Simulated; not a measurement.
# C₆H₁₆BN: single points with varied inputs, part 2 of 2

Gaussian basis; the settings change from run to run.

### Step 7. PBE0/def2-SVP

Set apart from the defaults: multiplicity 3, restricted open-shell orbitals, atoms shaken by 0.08 Å, D4 dispersion.

in.yaml

```yaml
crystal:
  periodic: [false, false, false]
  atoms:
    - {symbol: B, position_ang: [-0.912303, -1.608196, 0.658997]}
    - {symbol: N, position_ang: [-0.201555, -0.730510, 0.311135]}
    - {symbol: C, position_ang: [0.769314, -0.313818, 1.407493]}
    - {symbol: C, position_ang: [-0.028918, 0.664159, 2.612354]}
    - {symbol: C, position_ang: [0.070177, 0.020477, -1.027867]}
    - {symbol: C, position_ang: [1.358882, -0.406650, -1.410279]}
    - {symbol: C, position_ang: [-0.056978, 1.552014, -0.780362]}
    - {symbol: C, position_ang: [-1.132095, -0.529240, -1.911525]}
    - {symbol: H, position_ang: [-0.998553, -2.193210, 1.796959]}
    - {symbol: H, position_ang: [-1.751545, -2.199249, -0.145296]}
    - {symbol: H, position_ang: [1.207309, -0.939882, 2.035797]}
    - {symbol: H, position_ang: [1.544836, 0.430263, 1.063688]}
    - {symbol: H, position_ang: [0.776146, 0.905227, 3.415371]}
    - {symbol: H, position_ang: [-0.816237, 0.002533, 3.138591]}
    - {symbol: H, position_ang: [-0.362112, 1.705999, 2.057863]}
    - {symbol: H, position_ang: [2.200160, 0.000323, -0.906491]}
    - {symbol: H, position_ang: [1.454217, 0.131562, -2.432058]}
    - {symbol: H, position_ang: [1.438355, -1.325889, -1.681378]}
    - {symbol: H, position_ang: [-1.035303, 1.815758, -0.407084]}
    - {symbol: H, position_ang: [0.115711, 1.968845, -1.547208]}
    - {symbol: H, position_ang: [0.645462, 2.071798, -0.024461]}
    - {symbol: H, position_ang: [-0.829110, 0.269463, -2.865525]}
    - {symbol: H, position_ang: [-1.024943, -1.328405, -2.223726]}
    - {symbol: H, position_ang: [-2.086148, -0.096888, -1.584416]}
basis:
  gaussian: {orbitals: def2-SVP}
magnetization: {spin_polarized: false, initial_magnetization: 2}
hamiltonian: {xc: {name: PBE0}, dispersion: d4}
output: {forces: true}
```

On the command line:

```bash
$ dft run in.yaml --threads 4 --pin off --events-out ev --progress --plain --max-ram 66560MiB --backend cpu
```

The program printed, shortened:

```text
Functional definition: PBE0
  name "PBE0"
  cite "Adamo & Barone, J. Chem. Phys. 110, 6158 (1999) doi:10.1063/1.478522"
  cite "Perdew, Burke & Ernzerhof, Phys. Rev. Lett. 77, 3865 (1996) doi:10.1103/PhysRevLett.77.3865"
  parent pbe
[...]
1987 factors; integrals over basis functions are off by at most 1.3e-3 eV
[...]
mean field -8619.36218986 eV, -316.7557180637 hartree, gradient 9.9e-6 eV, S^2 2.000000; 4 other end points of the search recorded, 0 dependent functions left out
[...]
reference -8619.36222385 eV, -316.7557193129 hartree; 33, 31 occupied and 159, 161 virtual orbitals, 1987 factors
Total energy: -8619.88239969 eV, -316.7748354226 hartree
Atom 0 at    -0.912303    -1.608196     0.658997 Å, force   -12.382403   -14.534408     5.405078 eV/Å
Atom 1 at    -0.201555    -0.730510     0.311135 Å, force    14.517966    15.966203    -3.399977 eV/Å
[...]
Atom 14 at    -0.362112     1.705999     2.057863 Å, force     0.318613    -2.761496     1.740523 eV/Å
Atom 15 at     2.200160     0.000323    -0.906491 Å, force     0.829442     0.177176     1.139313 eV/Å
Atom 16 at     1.454217     0.131562    -2.432058 Å, force     0.259331    -0.582593     0.816847 eV/Å
Atom 17 at     1.438355    -1.325889    -1.681378 Å, force     0.620631    -6.885621    -1.231629 eV/Å
Atom 18 at    -1.035303     1.815758    -0.407084 Å, force    -0.746565    -0.044474    -0.016610 eV/Å
Atom 19 at     0.115711     1.968845    -1.547208 Å, force     2.271222     6.368664   -11.700453 eV/Å
Atom 20 at     0.645462     2.071798    -0.024461 Å, force    -0.577345    -1.417613    -0.872301 eV/Å
Atom 21 at    -0.829110     0.269463    -2.865525 Å, force    -1.331824    -2.426015     1.748832 eV/Å
Atom 22 at    -1.024943    -1.328405    -2.223726 Å, force     1.576307   -15.250564    -5.383076 eV/Å
Atom 23 at    -2.086148    -0.096888    -1.584416 Å, force     0.014209    -0.786822     0.230863 eV/Å
Dipole moment:     0.437067     0.513991    -0.288789 e Å
```

Wall time 13 s (4 threads of AMD EPYC 7R13, shared host).

Largest force 21.846 eV/Å, dipole 3.53 D.

### Step 8. CAM-B3LYP/ANO-RCC-VTZP

This run has multiplicity 3, restricted open-shell orbitals, D4 dispersion, relativity set to scalar.

in.yaml

```yaml
crystal:
  periodic: [false, false, false]
  atoms:
    - {symbol: B, position_ang: [-1.038417, -1.678295, 0.679910]}
    - {symbol: N, position_ang: [-0.158588, -0.639398, 0.411343]}
    - {symbol: C, position_ang: [0.728089, -0.197193, 1.492485]}
    - {symbol: C, position_ang: [0.028558, 0.659388, 2.532014]}
    - {symbol: C, position_ang: [0.001939, 0.053795, -0.884664]}
    - {symbol: C, position_ang: [1.362718, -0.303895, -1.487152]}
    - {symbol: C, position_ang: [-0.099544, 1.568486, -0.697183]}
    - {symbol: C, position_ang: [-1.078725, -0.369706, -1.868570]}
    - {symbol: H, position_ang: [-1.002865, -2.162277, 1.777136]}
    - {symbol: H, position_ang: [-1.807545, -2.092735, -0.130862]}
    - {symbol: H, position_ang: [1.145215, -1.082157, 1.977539]}
    - {symbol: H, position_ang: [1.575033, 0.348034, 1.072387]}
    - {symbol: H, position_ang: [0.727483, 0.946700, 3.322188]}
    - {symbol: H, position_ang: [-0.792171, 0.102889, 2.988957]}
    - {symbol: H, position_ang: [-0.383152, 1.569721, 2.093138]}
    - {symbol: H, position_ang: [2.192360, 0.005905, -0.848955]}
    - {symbol: H, position_ang: [1.488856, 0.191001, -2.452848]}
    - {symbol: H, position_ang: [1.434721, -1.382670, -1.640556]}
    - {symbol: H, position_ang: [-1.075037, 1.840911, -0.288623]}
    - {symbol: H, position_ang: [0.016788, 2.066037, -1.662310]}
    - {symbol: H, position_ang: [0.673898, 1.958584, -0.033448]}
    - {symbol: H, position_ang: [-0.947083, 0.191166, -2.796256]}
    - {symbol: H, position_ang: [-1.020688, -1.432914, -2.102883]}
    - {symbol: H, position_ang: [-2.076839, -0.161574, -1.479288]}
basis:
  gaussian: {orbitals: ANO-RCC-VTZP}
magnetization: {spin_polarized: false, initial_magnetization: 2}
hamiltonian: {xc: {name: CAM-B3LYP}, dispersion: d4, pseudopotentials: {relativity: scalar}}
```

On the command line:

```bash
$ dft run in.yaml --threads 4 --pin off --events-out ev --progress --plain --max-ram 66560MiB --backend cuda --devices 0, --max-vram 37GiB
```

The program printed, shortened:

```text
Functional definition: CAM-B3LYP
  name "CAM-B3LYP"
  cite "Yanai, Tew & Handy, Chem. Phys. Lett. 393, 51 (2004) doi:10.1016/j.cplett.2004.06.011"
  cite "Iikura, Tsuneda, Yanai & Hirao, J. Chem. Phys. 115, 3540 (2001) doi:10.1063/1.1383587"
  cite "Becke, Phys. Rev. A 38, 3098 (1988) doi:10.1103/PhysRevA.38.3098"
  cite "Lee, Yang & Parr, Phys. Rev. B 37, 785 (1988) doi:10.1103/PhysRevB.37.785"
  cite "Vosko, Wilk & Nusair, Can. J. Phys. 58, 1200 (1980) doi:10.1139/p80-159"
[...]
  # Exact exchange under (alpha + beta erf(omega r))/r, Becke's under what is left of 1/r.
[...]
2719 factors; their error is unknown
912 factors; integrals over basis functions are off by at most 1.0e-5 eV
[...]
mean field -8647.16674817 eV, -317.7775167351 hartree, gradient 4.5e-5 eV, S^2 2.000000; 2 other end points of the search recorded, 0 dependent functions left out
reference -8647.16696675 eV, -317.7775247680 hartree; 33, 31 occupied and 431, 433 virtual orbitals, 2719 factors
Total energy: -8647.69008159 eV, -317.7967488835 hartree
Relativity: scalar
```

It took 14 s on 1 × H100 (card shared with other runs) with 4 threads of AMD EPYC 7R13, shared host; peak host memory 1.5 GiB.

### Step 9. SPW92/def2-mTZVPP

Options: multiplicity 3, coordinates scaled by 0.92.

in.yaml

```yaml
crystal:
  periodic: [false, false, false]
  atoms:
    - {symbol: B, position_ang: [-0.955344, -1.544031, 0.625517]}
    - {symbol: N, position_ang: [-0.145901, -0.588246, 0.378436]}
    - {symbol: C, position_ang: [0.669842, -0.181417, 1.373086]}
    - {symbol: C, position_ang: [0.026274, 0.606637, 2.329453]}
    - {symbol: C, position_ang: [0.001784, 0.049492, -0.813891]}
    - {symbol: C, position_ang: [1.253700, -0.279584, -1.368180]}
    - {symbol: C, position_ang: [-0.091580, 1.443007, -0.641408]}
    - {symbol: C, position_ang: [-0.992427, -0.340130, -1.719085]}
    - {symbol: H, position_ang: [-0.922636, -1.989295, 1.634965]}
    - {symbol: H, position_ang: [-1.662942, -1.925316, -0.120393]}
    - {symbol: H, position_ang: [1.053598, -0.995585, 1.819336]}
    - {symbol: H, position_ang: [1.449030, 0.320191, 0.986596]}
    - {symbol: H, position_ang: [0.669284, 0.870964, 3.056413]}
    - {symbol: H, position_ang: [-0.728798, 0.094658, 2.749841]}
    - {symbol: H, position_ang: [-0.352500, 1.444143, 1.925687]}
    - {symbol: H, position_ang: [2.016971, 0.005433, -0.781039]}
    - {symbol: H, position_ang: [1.369747, 0.175721, -2.256620]}
    - {symbol: H, position_ang: [1.319943, -1.272057, -1.509312]}
    - {symbol: H, position_ang: [-0.989034, 1.693638, -0.265533]}
    - {symbol: H, position_ang: [0.015445, 1.900754, -1.529325]}
    - {symbol: H, position_ang: [0.619986, 1.801897, -0.030772]}
    - {symbol: H, position_ang: [-0.871317, 0.175872, -2.572556]}
    - {symbol: H, position_ang: [-0.939033, -1.318281, -1.934652]}
    - {symbol: H, position_ang: [-1.910692, -0.148648, -1.360945]}
basis:
  gaussian: {orbitals: def2-mTZVPP}
magnetization: {spin_polarized: true, initial_magnetization: 2}
hamiltonian: {xc: {name: SPW92}}
```

On the command line:

```bash
$ dft run in.yaml --threads 4 --pin off --events-out ev --progress --plain --max-ram 66560MiB --backend cpu
```

The program printed:

```text
Functional definition: SPW92
  name "SPW92"
  cite "Dirac, Proc. Camb. Phil. Soc. 26, 376 (1930) doi:10.1017/S0305004100016108"
  cite "Slater, Phys. Rev. 81, 385 (1951) doi:10.1103/PhysRev.81.385"
  cite "Perdew & Wang, Phys. Rev. B 45, 13244 (1992) doi:10.1103/PhysRevB.45.13244"
  exchange = slater_x
  correlation = pw_c
2360 factors; their error is unknown
mean field evaluation 1: about -8522.1565 eV, gradient 9.2e1 eV
mean field evaluation 2: about -8361.9647 eV, gradient 2.0e2 eV
mean field evaluation 4: about -8557.1777 eV, gradient 3.0e1 eV
mean field evaluation 8: about -8561.0601 eV, gradient 5.2e-1 eV
mean field evaluation 16: about -8561.0059 eV, gradient 2.8e-2 eV
mean field evaluation 32: about -8553.9382 eV, gradient 1.9e1 eV
mean field -8561.00587550 eV, -314.6111630666 hartree, gradient 1.2e-5 eV, S^2 2.001933; 5 other end points of the search recorded, 0 dependent functions left out
reference -8561.00592071 eV, -314.6111647279 hartree; 33, 31 occupied and 204, 206 virtual orbitals, 2360 factors
Total energy: -8561.00592071 eV, -314.6111647279 hartree
```

Wall time 7 s (4 threads of AMD EPYC 7R13, shared host).

⟨S²⟩ 2.002.

### Step 10. revPBE/STO-3G

Options: atoms shaken by 0.15 Å, D4 dispersion.

in.yaml

```yaml
crystal:
  periodic: [false, false, false]
  atoms:
    - {symbol: B, position_ang: [-1.172617, -1.659013, 0.612845]}
    - {symbol: N, position_ang: [-0.348200, -0.386165, 0.710396]}
    - {symbol: C, position_ang: [0.734379, -0.267655, 1.481280]}
    - {symbol: C, position_ang: [0.036449, 0.527428, 2.407087]}
    - {symbol: C, position_ang: [-0.023739, 0.047055, -0.543534]}
    - {symbol: C, position_ang: [1.312901, -0.252688, -1.463076]}
    - {symbol: C, position_ang: [0.022705, 1.850726, -0.655107]}
    - {symbol: C, position_ang: [-1.041263, -0.669083, -1.968927]}
    - {symbol: H, position_ang: [-0.976662, -2.185676, 1.921220]}
    - {symbol: H, position_ang: [-1.811082, -2.264052, -0.100134]}
    - {symbol: H, position_ang: [1.284309, -1.084069, 1.892335]}
    - {symbol: H, position_ang: [1.607347, 0.579267, 0.908682]}
    - {symbol: H, position_ang: [0.861490, 0.949000, 3.216007]}
    - {symbol: H, position_ang: [-0.722684, 0.060956, 3.073524]}
    - {symbol: H, position_ang: [-0.230115, 1.727082, 2.024367]}
    - {symbol: H, position_ang: [1.867425, 0.206690, -0.939661]}
    - {symbol: H, position_ang: [1.567013, 0.393018, -2.635842]}
    - {symbol: H, position_ang: [1.535326, -1.265721, -1.235958]}
    - {symbol: H, position_ang: [-1.202971, 2.047111, -0.198020]}
    - {symbol: H, position_ang: [0.104347, 2.090403, -1.734481]}
    - {symbol: H, position_ang: [0.798592, 1.617688, 0.070851]}
    - {symbol: H, position_ang: [-1.150000, 0.232461, -2.892575]}
    - {symbol: H, position_ang: [-1.017249, -1.378039, -2.084092]}
    - {symbol: H, position_ang: [-2.167611, 0.000646, -1.545793]}
basis:
  gaussian: {orbitals: STO-3G}
hamiltonian: {xc: {name: revPBE}, dispersion: d4}
output: {forces: true}
```

Same command.

The program printed, shortened:

```text
Functional definition: revPBE
  name "revPBE"
  cite "Zhang & Yang, Phys. Rev. Lett. 80, 890 (1998) doi:10.1103/PhysRevLett.80.890"
  cite "Perdew, Burke & Ernzerhof, Phys. Rev. Lett. 77, 3865 (1996) doi:10.1103/PhysRevLett.77.3865"
[...]
801 factors; integrals over basis functions are off by at most 4.2e-5 eV
[...]
mean field -8521.29689361 eV, -313.1518848978 hartree, gradient 8.3e-6 eV, S^2 0.000000; 0 other end points of the search recorded, 0 dependent functions left out
[...]
reference -8521.29693179 eV, -313.1518863008 hartree; 32, 32 occupied and 24, 24 virtual orbitals, 801 factors
Total energy: -8523.37464990 eV, -313.2282410331 hartree
Atom 0 at    -1.172617    -1.659013     0.612845 Å, force     3.077639     0.747942     7.483338 eV/Å
Atom 1 at    -0.348200    -0.386165     0.710396 Å, force    -7.805801    -8.575079    -7.739893 eV/Å
[...]
Atom 14 at    -0.230115     1.727082     2.024367 Å, force    -0.108976    -4.559195     0.615902 eV/Å
Atom 15 at     1.867425     0.206690    -0.939661 Å, force    10.936501     7.705650     8.439626 eV/Å
Atom 16 at     1.567013     0.393018    -2.635842 Å, force    -1.906564    -3.124528     3.750490 eV/Å
Atom 17 at     1.535326    -1.265721    -1.235958 Å, force     0.630874    -2.299761    -1.341386 eV/Å
Atom 18 at    -1.202971     2.047111    -0.198020 Å, force     4.635432     0.209831    -1.328213 eV/Å
Atom 19 at     0.104347     2.090403    -1.734481 Å, force     0.718876     0.302300     0.548028 eV/Å
Atom 20 at     0.798592     1.617688     0.070851 Å, force     1.090417     3.010243     0.362079 eV/Å
Atom 21 at    -1.150000     0.232461    -2.892575 Å, force     2.073835    -3.963464     2.353783 eV/Å
Atom 22 at    -1.017249    -1.378039    -2.084092 Å, force     1.229404   -48.464591    -8.037359 eV/Å
Atom 23 at    -2.167611     0.000646    -1.545793 Å, force     2.819099    -4.098081    -0.886511 eV/Å
Dipole moment:     0.253229     0.168019    -0.042933 e Å
```

It took 1.3 s on 4 threads of AMD EPYC 7R13, shared host.

Largest force 60.018 eV/Å, dipole 1.47 D.

### Step 11. The runs in one table

```
                 level  charge  multiplicity  geometry  functions  energy (eV)   time
        r2SCANh/STO-3G       0             1   relaxed         56    -8541.591  1.2 s
     PBE0-DH/def2-SVPD       0             3   relaxed        288    -8628.806   16 s
          SVWN5/STO-3G       0             1   relaxed         56    -8464.329  2.6 s
     BHLYP/aug-cc-pVDZ       0             1    shaken        328    -8645.740    3 s
        BLYP/def2-TZVP       0             1   relaxed        344    -8649.536   10 s
         PBE0/def2-SVP       0             3    shaken        192    -8619.882   13 s
CAM-B3LYP/ANO-RCC-VTZP       0             3   relaxed        464    -8647.690   14 s
     SPW92/def2-mTZVPP       0             3    scaled        237    -8561.006    7 s
         revPBE/STO-3G       0             1    shaken         56    -8523.375  1.3 s
```

### Step 12. Results

What follows sums up all 2 parts.

```
                                         quantity                    value
                                             runs                        9
                                         quickest    r2SCANh/STO-3G, 1.2 s
                                          slowest  PBE0-DH/def2-SVPD, 16 s
spread of total energies, same state and geometry                 185.2 eV
                  dipole, same state and geometry           2.13 to 2.59 D
```

Run time spans a factor of 13, from r2SCANh/STO-3G to PBE0-DH/def2-SVPD. The jobs differ in tasks and options as well as level. The totals spread over 185 eV; they can't be compared across methods or bases. At the PBE0-D4/def2-TZVP geometry and in the same state, runs without warnings or point charges leave forces up to 1.92 eV/Å (r2SCANh/STO-3G), against 60.0 eV/Å where the atoms were moved. At that geometry and state the dipole changes by 22 % between the lowest and highest value.
